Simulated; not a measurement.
# SiO₂ with one O vacancy: a line through a two-coordinate scan

One line of a two-coordinate grid on SiO₂ with one O vacancy (17 atoms in the cell, cell charge +2): path of O12 from its site (0) to the vacancy (1), 2.596 Å is varied, at shift of O12 across the path, along a normal = −0.125 Å.

Method: DFT LDA+D3(BJ), scalar-relativistic, plane waves, PAW.

35 further runs of the same task are left out: 35 set aside as unsound or not needed.

## (1) The system as given

The structure is trigonal, space group P3_221 (No. 154). Conventional cell: a = 4.757 Å, b = 4.757 Å, c = 5.286 Å, α = 90.00°, β = 90.00°, γ = 120.00°. Around Si (site symmetry 2) lie 4 O at 1.61 Å. Around O (site symmetry 1) lie 2 Si at 1.61 Å.

Structure file:

```
CELL_PARAMETERS angstrom
4.75745 0.00000 0.00000
-2.37873 4.12008 0.00000
0.00000 0.00000 5.28639
ATOMIC_POSITIONS crystal
Si 0.45577 0.00000 0.66667
Si 0.00000 0.45577 0.33333
Si 0.54423 0.54423 0.00000
O 0.29013 0.40557 0.23189
O 0.59443 0.88456 0.89856
O 0.11544 0.70987 0.56522
O 0.40557 0.29013 0.76811
O 0.88456 0.59443 0.10144
O 0.70987 0.11544 0.43478
```

This cell was relaxed beforehand with the same method: volume 11.51 Å³/atom, gap on the mesh 6.03 eV.

## (2) What is varied

Atoms count from 1 in the order of the input.

An atom moved over a plane that holds its own site and a neighbouring vacancy.

- path of O12 from its site (0) to the vacancy (1), 2.596 Å: 11 values from −0.125 to 1.125
- shift of O12 across the path, along a normal: 9 values from −0.500 to 0.500 Å

Nothing else is relaxed (all other atoms held at the sites of the perfect crystal). Points are written as (first, second).

## (3) The run at (0.000, −0.125 Å)

File input.yaml:

```yaml
crystal:
  lattice:
    - [-2.3787273191, 4.120076574, 0.0]
    - [0.0, 0.0, 5.2863858066]
    - [7.1361819573, 4.120076574, 0.0]
  atoms:
    - { symbol: Si, position: [0.7721166576, 0.6666666667, 0.2278833424] }
    - { symbol: Si, position: [0.2721166576, 0.6666666667, 0.7278833424] }
    - { symbol: Si, position: [0.9557666849, 0.3333333333, 0.5] }
    - { symbol: Si, position: [0.4557666849, 0.3333333333, 0.0] }
    - { symbol: Si, position: [0.2721166576, 0.0, 0.2721166576] }
    - { symbol: Si, position: [0.7721166576, 0.0, 0.7721166576] }
    - { symbol: O, position: [0.2605084505, 0.2318883812, 0.1450650674] }
    - { symbol: O, position: [0.7605084505, 0.2318883812, 0.6450650674] }
    - { symbol: O, position: [0.0873433758, 0.8985550478, 0.797213241] }
    - { symbol: O, position: [0.6521481737, 0.5652217145, 0.0577216916] }
    - { symbol: O, position: [0.1521481737, 0.5652217145, 0.5577216916] }
    - { symbol: O, position: [0.0813949277, 0.7745854832, 0.1886067269] }
    - { symbol: O, position: [0.5873433758, 0.7681116188, 0.702786759] }
    - { symbol: O, position: [0.1521481737, 0.1014449522, 0.4422783084] }
    - { symbol: O, position: [0.6521481737, 0.1014449522, 0.9422783084] }
    - { symbol: O, position: [0.7605084505, 0.4347782855, 0.3549349326] }
    - { symbol: O, position: [0.2605084505, 0.4347782855, 0.8549349326] }
total_charge: 2
basis:
  ecutwfc: 420
kpoints:
  mp_grid: { grid: [4, 4, 4] }
hamiltonian:
  xc: lda
  pseudopotentials: { kind: paw, paw: { folder: soft_1 } }
  dispersion: d3bj
scf:
  occupations: { method: gaussian, width: 0.05 }
output:
  forces: true
  stress: true
  eigenvalues: true
  write_density: true
  write_potential: true
  elf: true
  volumetric_format: npy
```

Run with:

```
$ dft run input.yaml --threads 4 --pin off --max-ram 8192MiB --backend cpu --events-out ev --progress --plain --runs-dir out
```

The log of the run (excerpt; [...] marks lines left out):

```text
Warning: <dir> the record states the generating functional pbe (its physics header spells it `PBE`), which answers neither for hamiltonian.xc's functional nor for the lda family's — results may be inconsistent (PPs are generated against a specific XC)
[...]
Warning: the engine holds no damping parameters fitted to this dispersion correction and functional, so the run takes those fitted to pbe (hamiltonian.dispersion, under Limitations)
Warning: RAYON_NUM_THREADS=4 ignored (pool sized by the plan → 4); use --threads N
[...]
Pseudopotentials: kind: paw
Pseudopotential: Si, paw, valence charge 4, recommended cutoff 420 eV (normal), <dir>
Pseudopotential: O, paw, valence charge 6, recommended cutoff 420 eV (normal), <dir>
Functional definition: SPW92
[...]
Crystal: 17 atoms, lattice volume = 207.238 Å³
Basis set: ecut = 420 eV, 4009 PW (Γ)
Bands: 61, of which v1, the nominal top of the filled ones, is band 44 counted from 1 (43 counted from 0)
Symmetry: 1 space group operations
Space group: P1 (ITA 1), of the structure as read, at distance tolerance 5.9e-5 Å
k-points: 36 of 64 (time reversal used)
[...]
SCF iter   1: F=—  HF=-9805.848265 eV  |F-HF|=—  |Δ(HF+E_count)|=         —  Δρ=1.72e-1  dr2=6.27e1  ethr=3.10e-3  ⟨swp⟩=6.0  Hψ=9965  notcnv=0  defer=108
[...]
SCF iter  14: F=-9787.021268 eV  HF=-9787.021268 eV  |F-HF|=5.96e-8  |Δ(HF+E_count)|=   4.75e-8  Δρ=3.01e-6  dr2=8.29e-8  ethr=1.14e-10  ⟨swp⟩=21.1  Hψ=22968  notcnv=0
[...]
SCF converged after 14 iterations
Free energy (F): -9787.021268 eV
[...]
E sigma→0 (E₀):  -9787.014445 eV
Entropy (-TS):   -0.013647 eV (-0.803 meV/atom)
Fermi energy:    2.859927 eV
[...]
--- Forces (eV/Å), atoms counted from 1 ---
  atom   1  Si    -1.37222702     0.05752549    -2.36625917
  atom   2  Si     0.09234610    -0.17082336    -0.16895698
  atom   3  Si     1.31534422     1.35252453     0.93130462
  atom   4  Si    -1.16272811    -0.92781559    -0.46154371
  atom   5  Si     0.65958381    -2.23589871     0.95685551
  atom   6  Si    -0.09553867     0.08900939     0.02769489
  atom   7  O      0.65462440     0.88589129    -0.69944759
  atom   8  O     -0.28374100    -0.22599703    -0.00810036
[...]
--- Stress (GPa, compression-positive) ---
        2.452184       0.249176      -1.360494
        0.249175       2.558261       1.116424
       -1.360494       1.116424       1.294081
  P = ⅓ Tr σ = 2.1015 GPa (21.015 kbar)
--- Band table (eV; the first three rows and the last of 36) ---
[...]
```

Wall time 7.8 s (4 threads of Intel Xeon 6975P-C (Granite Rapids), shared host); peak memory 0.78 GiB.

Density in a lattice plane of the grid's cell (edges 5.29 and 8.24 Å, at 0.261 of the third edge), which holds Si and O.

Ten even steps from ' ' (0.01 e/Å³) to '@' (8.02 e/Å³):
```
            ....                
          ..--++--..            
          ..**@@**..            
            ::==--..            
                                
                                
                                
                ..::..          
                ::--::          
  ....            ..            
..::--..                        
..::::..                        
  ..                            
                                
                                
    ..--==::                    
    ::##@@==..                  
    ..==++::                    
        ..                      
                                
```
Columns run along the first of these edges and rows up along the second, over one cell in 16 and 20 even steps from the bottom left corner. Atoms in the plane (fractional): Si at (0.67, 0.73), Si at (0.00, 0.27), O at (0.23, 0.15), O at (0.43, 0.85).

ELF in the same plane.

Values, 12 rows by 8 columns:
```
0.09 0.02 0.42 0.81 0.79 0.41 0.06 0.27
0.59 0.03 0.61 0.72 0.69 0.61 0.33 0.68
0.50 0.04 0.22 0.64 0.65 0.21 0.27 0.61
0.07 0.01 0.01 0.07 0.45 0.49 0.11 0.18
0.10 0.27 0.05 0.39 0.80 0.81 0.37 0.02
0.76 0.83 0.43 0.19 0.80 0.83 0.33 0.07
0.77 0.79 0.61 0.05 0.25 0.27 0.03 0.21
0.40 0.57 0.14 0.02 0.01 0.02 0.20 0.22
0.28 0.53 0.66 0.47 0.02 0.25 0.59 0.56
0.28 0.81 0.51 0.80 0.05 0.29 0.64 0.52
0.13 0.77 0.80 0.64 0.05 0.03 0.28 0.13
0.01 0.19 0.26 0.21 0.32 0.04 0.01 0.00
```
Columns run along the first of these edges and rows up along the second, over one cell in 8 and 12 even steps from the bottom left corner. Atoms in the plane (fractional): Si at (0.67, 0.73), Si at (0.00, 0.27), O at (0.23, 0.15), O at (0.43, 0.85).

Both are smooth fields of the valence electrons: close to the nuclei they are not physical.

The highest ELF values outside the cores: 0.91 on the Si–Si line, 1.0 Å from Si; 0.88 beside O, off the lines to its neighbours, 0.6 Å from O; 0.87 on the O–Si line, 0.7 Å from O.

## (4) Changing settings: mp_grid.grid [5, 5, 5], n_extra_bands 32, ecutwfc left out

Changes to input.yaml since step 3:

```diff
@@ -24,6 +24,4 @@
 total_charge: 2
-basis:
-  ecutwfc: 420
 kpoints:
-  mp_grid: { grid: [4, 4, 4] }
+  mp_grid: { grid: [5, 5, 5] }
 hamiltonian:
@@ -34,9 +32,6 @@
   occupations: { method: gaussian, width: 0.05 }
+  n_extra_bands: 32
 output:
   forces: true
+  eigenvalues: true
   stress: true
-  eigenvalues: true
-  write_density: true
-  write_potential: true
-  elf: true
-  volumetric_format: npy
```

Run with:

```
$ dft run input.yaml --threads 4 --pin off --max-ram 8192MiB --backend cpu --events-out ev --progress --plain --runs-dir out
```

The log of the run (excerpt; [...] marks lines left out):

```text
Warning: <dir> the record states the generating functional pbe (its physics header spells it `PBE`), which answers neither for hamiltonian.xc's functional nor for the lda family's — results may be inconsistent (PPs are generated against a specific XC)
[...]
Warning: the engine holds no damping parameters fitted to this dispersion correction and functional, so the run takes those fitted to pbe (hamiltonian.dispersion, under Limitations)
Warning: RAYON_NUM_THREADS=4 ignored (pool sized by the plan → 4); use --threads N
scf.n_extra_bands = 32 over 44 filled bands (N_el = 88.0): the run solves 76 bands
[...]
[... 4 set-up lines as earlier in the session ...]
[...]
Crystal: 17 atoms, lattice volume = 207.238 Å³
Basis set: ecut = 420 eV, 4009 PW (Γ)
Bands: 76, of which v1, the nominal top of the filled ones, is band 44 counted from 1 (43 counted from 0)
[... 1 set-up line as earlier in the session ...]
[...]
SCF iter   1: F=—  HF=-9805.849075 eV  |F-HF|=—  |Δ(HF+E_count)|=         —  Δρ=1.72e-1  dr2=6.26e1  ethr=3.10e-3  ⟨swp⟩=6.0  Hψ=22956  notcnv=0  defer=680
[...]
SCF iter  13: F=-9787.021795 eV  HF=-9787.021795 eV  |F-HF|=8.88e-9  |Δ(HF+E_count)|=   4.99e-9  Δρ=1.70e-6  dr2=1.10e-8  ethr=1.14e-10  ⟨swp⟩=17.7  Hψ=37964  notcnv=0
[...]
SCF converged after 13 iterations
Free energy (F): -9787.021795 eV
[...]
E sigma→0 (E₀):  -9787.014543 eV
Entropy (-TS):   -0.014505 eV (-0.853 meV/atom)
Fermi energy:    2.851583 eV
[...]
--- Forces (eV/Å), atoms counted from 1 ---
  atom   1  Si    -1.38036528     0.04876022    -2.33216729
  atom   2  Si     0.08743141    -0.17152580    -0.16661147
  atom   3  Si     1.30337414     1.34961773     0.90682310
  atom   4  Si    -1.14381504    -0.89669298    -0.45765963
  atom   5  Si     0.65101043    -2.21447049     0.94823978
  atom   6  Si    -0.07696625     0.09180333     0.04327736
  atom   7  O      0.66165629     0.87492777    -0.69192216
  atom   8  O     -0.27329067    -0.22682932    -0.00440351
[...]
--- Stress (GPa, compression-positive) ---
        2.474183       0.248080      -1.374582
        0.248081       2.598792       1.118429
       -1.374583       1.118429       1.240614
  P = ⅓ Tr σ = 2.1045 GPa (21.045 kbar)
--- Band table (eV; the first three rows and the last of 63) ---
[...]
```

Run time: 12 s. Hardware: 4 threads of Intel Xeon 6975P-C (Granite Rapids), shared host; peak memory 1.1 GiB.

| run | ending | energy change | pressure (GPa) | gap (eV) | force (eV/Å) | cycles | time |
| --- | --- | --- | --- | --- | --- | --- | --- |
| step 3 | converged | 0 | 2.1 | 0.00 | 2.74 | 14 | 7.8 s |
| variant | converged | 0.0 meV/atom | 2.1 | 0.00 | 2.71 | 13 | 12 s |

Changing the k-point mesh and band count moves the energy by 0.0 meV/atom, and the largest force goes from 2.74 to 2.71 eV/Å. The energy is not variational in the mesh, so the sign tells nothing.

## (5) The run at (0.125, −0.125 Å)

Changes to input.yaml since step 3:

```diff
@@ -17,3 +17,3 @@
     - { symbol: O, position: [0.1521481737, 0.5652217145, 0.5577216916] }
-    - { symbol: O, position: [0.0813949277, 0.7745854832, 0.1886067269] }
+    - { symbol: O, position: [0.0188949277, 0.7908909119, 0.2004100372] }
     - { symbol: O, position: [0.5873433758, 0.7681116188, 0.702786759] }
```

Run with:

```
$ dft run input.yaml --threads 4 --pin off --max-ram 8192MiB --backend cpu --events-out ev --progress --plain --runs-dir out
```

The log of the run (excerpt; [...] marks lines left out):

```text
[...]
SCF converged after 14 iterations
Free energy (F): -9785.478636 eV
[...]
E sigma→0 (E₀):  -9785.471796 eV
Entropy (-TS):   -0.013680 eV (-0.805 meV/atom)
Fermi energy:    2.818647 eV
[...]
--- Forces (eV/Å), atoms counted from 1 ---
  atom   1  Si     7.06649091    -9.74856239    -9.56093678
  atom   2  Si     0.06500444    -0.15391355    -0.12316465
  atom   3  Si     1.15493080     1.06032798     0.93959357
  atom   4  Si    -1.40252234    -0.71314861    -0.37391969
  atom   5  Si     1.09398110    -3.08121804     0.32226067
  atom   6  Si    -0.02753751     0.09209342     0.02230390
  atom   7  O      0.72052066     0.70119673    -0.94145287
  atom   8  O     -0.24280028    -0.19325760    -0.01260043
[...]
--- Stress (GPa, compression-positive) ---
        7.933413      -5.399461      -5.658191
       -5.399458       9.389087       6.101851
       -5.658190       6.101851       4.657258
  P = ⅓ Tr σ = 7.3266 GPa (73.266 kbar)
--- Band table (eV; the first three rows and the last of 36) ---
[...]
```

Run time: 8 s. Hardware: 4 threads of Intel Xeon 6975P-C (Granite Rapids), shared host; peak memory 0.81 GiB.

Density in a lattice plane of the grid's cell (edges 5.29 and 8.24 Å, at 0.261 of the third edge), which holds Si and O.

Ten even steps from ' ' (0.01 e/Å³) to '@' (8.02 e/Å³):
```
            ....                
          ..--++--..            
          ..**@@**..            
            ::==--..            
                                
                                
                                
                ..::..          
                ::--::          
  ....            ..            
..::--..                        
..::::..                        
  ..                            
                                
                                
    ..--==::                    
    ::##@@==..                  
    ..==++::                    
        ..                      
                                
```
Columns run along the first of these edges and rows up along the second, over one cell in 16 and 20 even steps from the bottom left corner. Atoms in the plane (fractional): Si at (0.67, 0.73), Si at (0.00, 0.27), O at (0.23, 0.15), O at (0.43, 0.85).

ELF in the same plane.

Ten even steps from ' ' (0.00) to '@' (0.84):
```
        ::**@@@@%%**--          
::    ..**@@@@%%@@%%++....::====
**..  ..##@@%%--##@@##::--**####
##--    **@@@@%%@@@@++..==##%%%%
++--    ::**######++::::--**##**
::..        ....::::::::..--==--
            ..==##%%##==......  
    ..      ==##@@@@@@##--      
++####++..  ==%%@@@@@@%%==    ..
@@@@@@@@++..::##@@@@@@%%--    ++
@@@@@@@@##::  --**####==    ::**
@@@@@@%%**::    ..::..      ::**
**%%%%**::              ..::::==
--::::::....          ..::==--::
----**######++..      ::==++++--
::##@@@@@@@@@@==      ::--++++::
==%%@@++==@@@@++      ..::--::::
::##@@%%%%@@%%--          ..    
..==##@@@@%%==..                
    ::--::..::==--::            
```
Columns run along the first of these edges and rows up along the second, over one cell in 16 and 20 even steps from the bottom left corner. Atoms in the plane (fractional): Si at (0.67, 0.73), Si at (0.00, 0.27), O at (0.23, 0.15), O at (0.43, 0.85).

Both are smooth fields of the valence electrons: close to the nuclei they are not physical.

Outside the cores ELF peaks at 0.95 on the Si–Si line, 1.1 Å from Si; 0.88 beside O, off the lines to its neighbours, 0.6 Å from O; 0.87 on the O–Si line, 0.7 Å from O.

## (6) Grid point (0.250, −0.125 Å)

Changes to input.yaml since step 5:

```diff
@@ -17,3 +17,3 @@
     - { symbol: O, position: [0.1521481737, 0.5652217145, 0.5577216916] }
-    - { symbol: O, position: [0.0188949277, 0.7908909119, 0.2004100372] }
+    - { symbol: O, position: [-0.0436050723, 0.8071963405, 0.2122133474] }
     - { symbol: O, position: [0.5873433758, 0.7681116188, 0.702786759] }
```

Run with:

```
$ dft run input.yaml --threads 4 --pin off --max-ram 8192MiB --backend cpu --events-out ev --progress --plain --runs-dir out
```

The log of the run (excerpt; [...] marks lines left out):

```text
Warning: <dir> the record states the generating functional pbe (its physics header spells it `PBE`), which answers neither for hamiltonian.xc's functional nor for the lda family's — results may be inconsistent (PPs are generated against a specific XC)
[...]
Warning: the engine holds no damping parameters fitted to this dispersion correction and functional, so the run takes those fitted to pbe (hamiltonian.dispersion, under Limitations)
Warning: RAYON_NUM_THREADS=4 ignored (pool sized by the plan → 4); use --threads N
[...]
[... 4 set-up lines as earlier in the session ...]
[...]
Crystal: 17 atoms, lattice volume = 207.238 Å³
Basis set: ecut = 420 eV, 4009 PW (Γ)
Bands: 61, of which v1, the nominal top of the filled ones, is band 44 counted from 1 (43 counted from 0)
[... 2 set-up lines as earlier in the session ...]
k-points: 36 of 64 (time reversal used)
[...]
SCF iter   1: F=—  HF=-9800.511717 eV  |F-HF|=—  |Δ(HF+E_count)|=         —  Δρ=1.90e-1  dr2=7.12e1  ethr=3.10e-3  ⟨swp⟩=5.2  Hψ=10026  notcnv=0  defer=280
[...]
SCF iter  15: F=-9778.368780 eV  HF=-9778.368780 eV  |F-HF|=2.39e-8  |Δ(HF+E_count)|=   1.33e-8  Δρ=2.32e-6  dr2=3.24e-8  ethr=1.14e-10  ⟨swp⟩=22.4  Hψ=21956  notcnv=0
[...]
SCF converged after 15 iterations
Free energy (F): -9778.368780 eV
[...]
E sigma→0 (E₀):  -9778.362226 eV
Entropy (-TS):   -0.013109 eV (-0.771 meV/atom)
Fermi energy:    2.778793 eV
[...]
--- Forces (eV/Å), atoms counted from 1 ---
  atom   1  Si    25.29528246   -34.04212295   -38.47392009
  atom   2  Si     0.04556292    -0.12389778    -0.08311392
  atom   3  Si     1.04404816     0.76530191     0.95275764
  atom   4  Si    -1.64357480    -0.48957211    -0.28816211
  atom   5  Si     1.66266831    -3.59652440     0.49143220
  atom   6  Si     0.03824171     0.08258619     0.02685947
  atom   7  O      0.81885500     0.52365735    -1.11174083
  atom   8  O     -0.20934480    -0.16551599    -0.01761268
[...]
--- Stress (GPa, compression-positive) ---
       14.282918     -13.337874     -16.193534
      -13.337871      20.558581      20.712326
      -16.193531      20.712327      22.522241
  P = ⅓ Tr σ = 19.1212 GPa (191.212 kbar)
--- Band table (eV; the first three rows and the last of 36) ---
[...]
```

It took 8.2 s on 4 threads of Intel Xeon 6975P-C (Granite Rapids), shared host; peak memory 0.8 GiB.

## (7) Point (0.750, −0.125 Å)

Changes to input.yaml since step 6:

```diff
@@ -17,3 +17,3 @@
     - { symbol: O, position: [0.1521481737, 0.5652217145, 0.5577216916] }
-    - { symbol: O, position: [-0.0436050723, 0.8071963405, 0.2122133474] }
+    - { symbol: O, position: [-0.2936050723, 0.872418055, 0.2594265885] }
     - { symbol: O, position: [0.5873433758, 0.7681116188, 0.702786759] }
```

Run with:

```
$ dft run input.yaml --threads 4 --pin off --max-ram 8192MiB --backend cpu --events-out ev --progress --plain --runs-dir out
```

The log of the run (excerpt; [...] marks lines left out):

```text
[...]
SCF converged after 15 iterations
Free energy (F): -9777.486492 eV
[...]
E sigma→0 (E₀):  -9777.479174 eV
Entropy (-TS):   -0.014637 eV (-0.861 meV/atom)
Fermi energy:    2.811114 eV
[...]
--- Forces (eV/Å), atoms counted from 1 ---
  atom   1  Si   -17.69302834     4.93084824   -54.53034330
  atom   2  Si     0.11133554     0.18692962    -0.07788780
  atom   3  Si     1.37212408     0.04392499     0.81729873
  atom   4  Si    -2.34043911     0.12789927    -0.25749129
  atom   5  Si    -0.00782943     1.60907841     2.28319938
  atom   6  Si     0.21542477    -0.09506747     0.23331550
  atom   7  O      1.43226257     0.09114531    -1.38024898
  atom   8  O     -0.27953379    -0.13608654     0.02443012
[...]
--- Stress (GPa, compression-positive) ---
        7.669873       0.418191      16.058223
        0.418189       1.729456      -4.543704
       16.058228      -4.543701      47.940891
  P = ⅓ Tr σ = 19.1134 GPa (191.134 kbar)
--- Band table (eV; the first three rows and the last of 36) ---
[...]
```

Run time: 8.1 s. Hardware: 4 threads of Intel Xeon 6975P-C (Granite Rapids), shared host; peak memory 0.81 GiB.

## (8) Point (0.875, −0.125 Å)

Changes to input.yaml since step 7:

```diff
@@ -17,3 +17,3 @@
     - { symbol: O, position: [0.1521481737, 0.5652217145, 0.5577216916] }
-    - { symbol: O, position: [-0.2936050723, 0.872418055, 0.2594265885] }
+    - { symbol: O, position: [-0.3561050723, 0.8887234836, 0.2712298988] }
     - { symbol: O, position: [0.5873433758, 0.7681116188, 0.702786759] }
```

Run with:

```
$ dft run input.yaml --threads 4 --pin off --max-ram 8192MiB --backend cpu --events-out ev --progress --plain --runs-dir out
```

The log of the run (excerpt; [...] marks lines left out):

```text
[...]
SCF converged after 14 iterations
Free energy (F): -9785.147074 eV
[...]
E sigma→0 (E₀):  -9785.139608 eV
Entropy (-TS):   -0.014932 eV (-0.878 meV/atom)
Fermi energy:    2.854780 eV
[...]
--- Forces (eV/Å), atoms counted from 1 ---
  atom   1  Si    -5.65881070     1.75053630   -14.20470152
  atom   2  Si     0.10299962     0.20576329    -0.07344485
  atom   3  Si     1.46672176     0.31261304     0.66949555
  atom   4  Si    -2.05121227    -0.04566157    -0.56659267
  atom   5  Si    -0.89897749     2.90925231     1.75602523
  atom   6  Si     0.22596327    -0.11722043     0.23409682
  atom   7  O      1.37762939    -0.10517606    -1.14701861
  atom   8  O     -0.32079680    -0.17953455     0.06025080
[...]
--- Stress (GPa, compression-positive) ---
        5.094786       0.885364       6.389207
        0.885365       0.611163      -3.053363
        6.389205      -3.053364      13.736703
  P = ⅓ Tr σ = 6.4809 GPa (64.809 kbar)
--- Band table (eV; the first three rows and the last of 36) ---
[...]
```

Run time: 7.5 s. Hardware: 4 threads of Intel Xeon 6975P-C (Granite Rapids), shared host; peak memory 0.81 GiB.

(Part 1 of 2 ends here.)
